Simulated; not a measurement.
# Molecular dynamics of Fe4H3O8, charge -1

The input (input.yaml):

```yaml
accuracy: low
crystal:
  lattice:
    - [-2.994, -4.432, 0.0]
    - [2.994, -4.432, 0.0]
    - [0.0, 0.0, 4.937]
  atoms:
    - { symbol: Fe, position: [0.13147443, 0.15489243, -0.01058384], spin: 2.5 }
    - { symbol: Fe, position: [0.13193525, 0.61462161, 0.51646362], spin: 2.5 }
    - { symbol: H, position: [0.08735712, 0.05705958, 0.4391628] }
    - { symbol: O, position: [0.27368516, 0.28315143, 0.73485545] }
    - { symbol: O, position: [-0.03223518, 0.4734757, 0.19350904] }
    - { symbol: O, position: [0.03708804, -0.03557297, 0.30881093] }
    - { symbol: O, position: [0.26439289, 0.78533048, 0.76550431] }
    - { symbol: Fe, position: [0.56879987, 0.66421749, 0.00127374], spin: 2.5 }
    - { symbol: Fe, position: [0.65522946, 0.07021474, 0.4840172], spin: 2.5 }
    - { symbol: H, position: [0.6254828, 0.58004404, 0.42638451] }
    - { symbol: H, position: [0.67330268, 0.17868734, 1.02107907] }
    - { symbol: O, position: [0.76546019, 0.74549478, 0.6631764] }
    - { symbol: O, position: [0.47279905, 0.01467631, 0.18941629] }
    - { symbol: O, position: [0.50995062, 0.49311039, 0.33998253] }
    - { symbol: O, position: [0.75105666, 0.22934468, 0.84522558] }
magnetization:
  spin_polarized: true
total_charge: -1
basis:
  ecutwfc: 420.0
kpoints:
  mp_grid: { grid: [2, 2, 2] }
hamiltonian:
  xc: pbe
scf:
  occupations: { method: fermi_dirac, width: 0.05 }
  lower_state_search: "off"
md:
  timestep: 0.5
  n_steps: 400
  ensemble: nve
  temperature: 910.0
  initial_velocities: maxwell_boltzmann
  seed: 251238
```

Run as:

```bash
$ dft run input.yaml --threads 1 --pin off --max-ram 3072MiB --backend cpu --events-out ev --progress --plain --runs-dir out
```

It goes on from the last frame of an earlier run, with new velocities.

Output, in part (step lines):

```
md step     0: t =     0.00 fs  T =   910.0 K  F+E_penalty+E_count = -22494.10576372 eV  E_kin = 1.646772 eV  conserved = -22492.45899134 eV  (37 SCF iters)
md step     1: t =     0.50 fs  T =   959.0 K  F+E_penalty+E_count = -22494.19725737 eV  E_kin = 1.735486 eV  conserved = -22492.46177106 eV  (16 SCF iters)
md step     2: t =     1.00 fs  T =  1004.3 K  F+E_penalty+E_count = -22494.28150926 eV  E_kin = 1.817359 eV  conserved = -22492.46415012 eV  (16 SCF iters)
md step     3: t =     1.50 fs  T =  1025.9 K  F+E_penalty+E_count = -22494.32146104 eV  E_kin = 1.856443 eV  conserved = -22492.46501845 eV  (16 SCF iters)
md step     4: t =     2.00 fs  T =  1016.0 K  F+E_penalty+E_count = -22494.30276545 eV  E_kin = 1.838505 eV  conserved = -22492.46426013 eV  (16 SCF iters)
md step     5: t =     2.50 fs  T =   980.5 K  F+E_penalty+E_count = -22494.23668713 eV  E_kin = 1.774388 eV  conserved = -22492.46229921 eV  (18 SCF iters)
md step     6: t =     3.00 fs  T =   935.8 K  F+E_penalty+E_count = -22494.15341230 eV  E_kin = 1.693395 eV  conserved = -22492.46001769 eV  (15 SCF iters)
md step     7: t =     3.50 fs  T =   900.3 K  F+E_penalty+E_count = -22494.08785631 eV  E_kin = 1.629242 eV  conserved = -22492.45861445 eV  (17 SCF iters)
[... lines left out ...]
md step   400: t =   200.00 fs  T =  1082.0 K  F+E_penalty+E_count = -22494.41874338 eV  E_kin = 1.957999 eV  conserved = -22492.46074424 eV  (18 SCF iters)
```

The steps, from the saved trajectory:

```json
{"time (fs)": "0.0", "T (K)": "910", "potential energy less start (eV)": "0.000", "conserved less start (meV/atom)": "0.00"}
{"time (fs)": "6.5", "T (K)": "942", "potential energy less start (eV)": "-0.061", "conserved less start (meV/atom)": "-0.20"}
{"time (fs)": "13.0", "T (K)": "877", "potential energy less start (eV)": "0.057", "conserved less start (meV/atom)": "-0.15"}
{"time (fs)": "19.5", "T (K)": "868", "potential energy less start (eV)": "0.077", "conserved less start (meV/atom)": "0.06"}
{"time (fs)": "26.0", "T (K)": "899", "potential energy less start (eV)": "0.017", "conserved less start (meV/atom)": "-0.14"}
{"time (fs)": "32.5", "T (K)": "966", "potential energy less start (eV)": "-0.105", "conserved less start (meV/atom)": "-0.28"}
{"time (fs)": "39.0", "T (K)": "1102", "potential energy less start (eV)": "-0.351", "conserved less start (meV/atom)": "-0.22"}
{"time (fs)": "45.5", "T (K)": "1033", "potential energy less start (eV)": "-0.223", "conserved less start (meV/atom)": "0.00"}
{"time (fs)": "52.0", "T (K)": "845", "potential energy less start (eV)": "0.119", "conserved less start (meV/atom)": "0.06"}
{"time (fs)": "58.5", "T (K)": "815", "potential energy less start (eV)": "0.171", "conserved less start (meV/atom)": "-0.03"}
{"time (fs)": "65.0", "T (K)": "875", "potential energy less start (eV)": "0.064", "conserved less start (meV/atom)": "0.03"}
{"time (fs)": "71.5", "T (K)": "970", "potential energy less start (eV)": "-0.112", "conserved less start (meV/atom)": "-0.16"}
{"time (fs)": "78.0", "T (K)": "1003", "potential energy less start (eV)": "-0.171", "conserved less start (meV/atom)": "-0.12"}
{"time (fs)": "84.5", "T (K)": "1010", "potential energy less start (eV)": "-0.181", "conserved less start (meV/atom)": "-0.08"}
{"time (fs)": "91.0", "T (K)": "709", "potential energy less start (eV)": "0.364", "conserved less start (meV/atom)": "-0.02"}
{"time (fs)": "97.5", "T (K)": "716", "potential energy less start (eV)": "0.350", "conserved less start (meV/atom)": "-0.01"}
{"time (fs)": "104.0", "T (K)": "1126", "potential energy less start (eV)": "-0.395", "conserved less start (meV/atom)": "-0.25"}
{"time (fs)": "110.5", "T (K)": "1126", "potential energy less start (eV)": "-0.393", "conserved less start (meV/atom)": "-0.18"}
{"time (fs)": "117.0", "T (K)": "1054", "potential energy less start (eV)": "-0.263", "conserved less start (meV/atom)": "-0.14"}
{"time (fs)": "123.5", "T (K)": "982", "potential energy less start (eV)": "-0.131", "conserved less start (meV/atom)": "-0.09"}
{"time (fs)": "130.0", "T (K)": "722", "potential energy less start (eV)": "0.340", "conserved less start (meV/atom)": "0.02"}
{"time (fs)": "136.5", "T (K)": "886", "potential energy less start (eV)": "0.042", "conserved less start (meV/atom)": "-0.16"}
{"time (fs)": "143.0", "T (K)": "1083", "potential energy less start (eV)": "-0.317", "conserved less start (meV/atom)": "-0.23"}
{"time (fs)": "149.5", "T (K)": "912", "potential energy less start (eV)": "-0.004", "conserved less start (meV/atom)": "-0.06"}
{"time (fs)": "156.0", "T (K)": "968", "potential energy less start (eV)": "-0.105", "conserved less start (meV/atom)": "0.01"}
{"time (fs)": "162.5", "T (K)": "814", "potential energy less start (eV)": "0.173", "conserved less start (meV/atom)": "-0.05"}
{"time (fs)": "169.0", "T (K)": "908", "potential energy less start (eV)": "0.000", "conserved less start (meV/atom)": "-0.29"}
{"time (fs)": "175.5", "T (K)": "935", "potential energy less start (eV)": "-0.050", "conserved less start (meV/atom)": "-0.27"}
{"time (fs)": "182.0", "T (K)": "773", "potential energy less start (eV)": "0.248", "conserved less start (meV/atom)": "-0.04"}
{"time (fs)": "188.5", "T (K)": "844", "potential energy less start (eV)": "0.117", "conserved less start (meV/atom)": "-0.11"}
{"time (fs)": "195.0", "T (K)": "921", "potential energy less start (eV)": "-0.021", "conserved less start (meV/atom)": "-0.08"}
```

The run went to its last step. The conserved energy stayed within 0.4 meV per atom of its start (net change -0.12 meV per atom), so the integration is sound. A run of 0.2 ps of so small a system gives no equilibrium averages. No Hubbard correction was used and the magnetic state wasn't searched. Limits of this set-up: coarse k mesh, low accuracy level, charged cell in a uniform background, uncorrected.

Mean squared displacements from the first frame to the last, about the centre of mass: Fe 0.04 Å², H 0.15 Å², O 0.12 Å².

Last frame:

```xyz
15
Lattice="-2.9940 -4.4320 0.0000 2.9940 -4.4320 0.0000 0.0000 0.0000 4.9370" Properties=species:S:1:pos:R:3
Fe -0.036 -1.278 -0.075
Fe 1.502 -3.121 2.447
H -0.375 -0.838 2.245
O -0.204 -2.169 3.250
O 1.643 -2.208 0.761
O -0.056 -0.113 1.710
O 1.480 -4.652 4.366
Fe 0.059 -5.632 0.069
Fe -1.584 -3.170 2.377
H 0.159 -5.421 2.346
H -1.764 -3.654 4.777
O 0.083 -6.611 3.244
O -1.232 -2.227 0.915
O 0.167 -4.577 1.764
O -1.643 -4.365 4.195
```

The run took 30 min on 1 thread of AMD EPYC 9R45 96-Core Processor (Zen 5), on a shared host, peak memory 0.91 GiB.
